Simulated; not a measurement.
# Y2AlSi2: a trial structure relaxed

Aim: relax Y2AlSi2 from this start, structure reported for this formula (Immm, No. 71), and see where it ends.

Program: an electronic-structure code. Level of theory: DFT r2SCAN, scalar-relativistic, plane waves, PAW. These are calculated values, not measurements.

## 1. The structure to begin with

Symmetry: Immm, No. 71, orthorhombic system. The conventional cell has a = 4.050 Å, b = 5.748 Å, c = 8.663 Å, α = 90.00°, β = 90.00°, γ = 90.00°. Y (site symmetry mm2) has 6 Si at 2.99 to 3.00 Å and 4 Al at 3.22 to 3.41 Å in its first shell of neighbours. Al (site symmetry mmm) is surrounded by 4 Si at 2.62 Å. Around Si (site symmetry m2m) lie 1 Si at 2.42 Å and 2 Al at 2.62 Å and 6 Y at 2.99 to 3.00 Å.

Coordinates:

```xyz
5
Lattice="-2.0250 2.8740 4.3315 2.0250 -2.8740 4.3315 2.0250 2.8740 -4.3315" Properties=species:S:1:pos:R:3 pbc="T T T"
Y     2.0250    0.0000    2.4997
Y     0.0000    2.8740    1.8318
Al    0.0000    0.0000    0.0000
Si    0.0000    1.2082    4.3315
Si    2.0250    1.6658    0.0000
```

## 2. Probe: one point at the start

Input file input.yaml:

```yaml
crystal:
  lattice:
    - [-2.025, 2.874, 4.3315]
    - [2.025, -2.874, 4.3315]
    - [2.025, 2.874, -4.3315]
  atoms:
    - { symbol: "Y", position: [0.28855, 0.78855, 0.5] }
    - { symbol: "Y", position: [0.71145, 0.21145, 0.5] }
    - { symbol: Al, position: [0.0, 0.0, 0.0] }
    - { symbol: Si, position: [0.7102, 0.5, 0.2102] }
    - { symbol: Si, position: [0.2898, 0.5, 0.7898] }
basis:
  ecutwfc: 500
kpoints:
  mp_grid: { grid: [6, 6, 6] }
hamiltonian:
  xc: r2scan
scf:
  occupations: { method: gaussian, width: 0.1 }
  lower_state_search: "off"
output:
  forces: true
  stress: true
  eigenvalues: true
```

On the command line:

```sh
$ dft run input.yaml --threads 1 --pin off --max-ram 2560MiB --backend cpu --events-out ev --progress --plain --runs-dir out
```

What it wrote (excerpt; [...] marks lines left out):

```text
Warning: RAYON_NUM_THREADS=1 ignored (pool sized by the plan → 1); use --threads N
[...]
Pseudopotentials: kind: paw
Pseudopotential: Y, paw, valence charge 11, recommended cutoff 500 eV (meta_gga), Y.paw
Pseudopotential: Al, paw, valence charge 3, recommended cutoff 500 eV (meta_gga), Al.paw
Pseudopotential: Si, paw, valence charge 4, recommended cutoff 500 eV (meta_gga), Si.paw
Functional definition: r2SCAN
[...]
Crystal: 5 atoms, lattice volume = 100.835 Å³
Basis set: ecut = 500 eV, 2571 PW (Γ), exchange–correlation on 180×180×180 points (64 copies of the dense FFT grid, shifted against one another)
Bands: 22, of which v1, the nominal top of the filled ones, is band 17 counted from 1 (16 counted from 0)
Symmetry: 8 space group operations
Space group: Immm (ITA 71), of the structure as read, at distance tolerance 4.7e-5 Å
k-points: 46 of 216
[...]
SCF iter   1: F=-9541.912783 eV  HF=-9541.814474 eV  |F-HF|=9.83e-2  |Δ(HF+E_count)|=         —  Δρ=4.67e-3  dr2=2.28e-2  dr2_τ=2.51e-2  ethr=1.77e-3  ⟨swp⟩=6.0  Hψ=5403  notcnv=0
[...]
SCF iter   7: F=-9541.925768 eV  HF=-9541.925768 eV  |F-HF|=3.03e-9  |Δ(HF+E_count)|=   7.54e-8  Δρ=4.25e-6  dr2=2.90e-8  dr2_τ=4.80e-10  ethr=3.03e-10  ⟨swp⟩=7.8  Hψ=4834  notcnv=0
[...]
SCF converged after 7 iterations
Free energy (F): -9541.925768 eV
[...]
E sigma→0 (E₀):  -9541.919027 eV
Entropy (-TS):   -0.013483 eV (-2.697 meV/atom)
Fermi energy:    10.187704 eV
[...]
--- Forces (eV/Å), atoms counted from 1 ---
  atom   1  Y      0.00000000     0.00000000     0.01386399
  atom   2  Y      0.00000000     0.00000000    -0.01386399
  atom   3  Al     0.00000000     0.00000000     0.00000000
  atom   4  Si     0.00000000     0.02108072     0.00000000
  atom   5  Si     0.00000000    -0.02108072     0.00000000
[...]
--- Stress (GPa, compression-positive) ---
        0.889669       0.000000       0.000000
        0.000000       0.985303       0.000000
        0.000000       0.000000       1.691276
  P = ⅓ Tr σ = 1.1887 GPa (11.887 kbar)
--- Band table (eV; the first three rows and the last of 46) ---
  k-point 0: bands = ["-33.3482", "-33.2888", "-12.9210", "-12.8043", "-12.7332", "-12.7119", "-12.5937", "-12.5340", "-0.6732", "3.2922", "4.8952", "7.3323", "7.6879", "8.6157", "9.1678", "9.5287", "9.6219", "11.7304", "13.4767", "13.6270", "13.8141", "13.9728"]
[...]
```

Wall time 15 s (1 thread of Oxide Virtual Turin-like (Zen 5), shared host); peak memory 0.87 GiB.

The probe gives pressure 1.2 GPa, largest force 0.02 eV/Å, gap on this mesh none (metal). The gap decides the next run's mesh: 12×12×12 points.

[end of part 1 of 2]
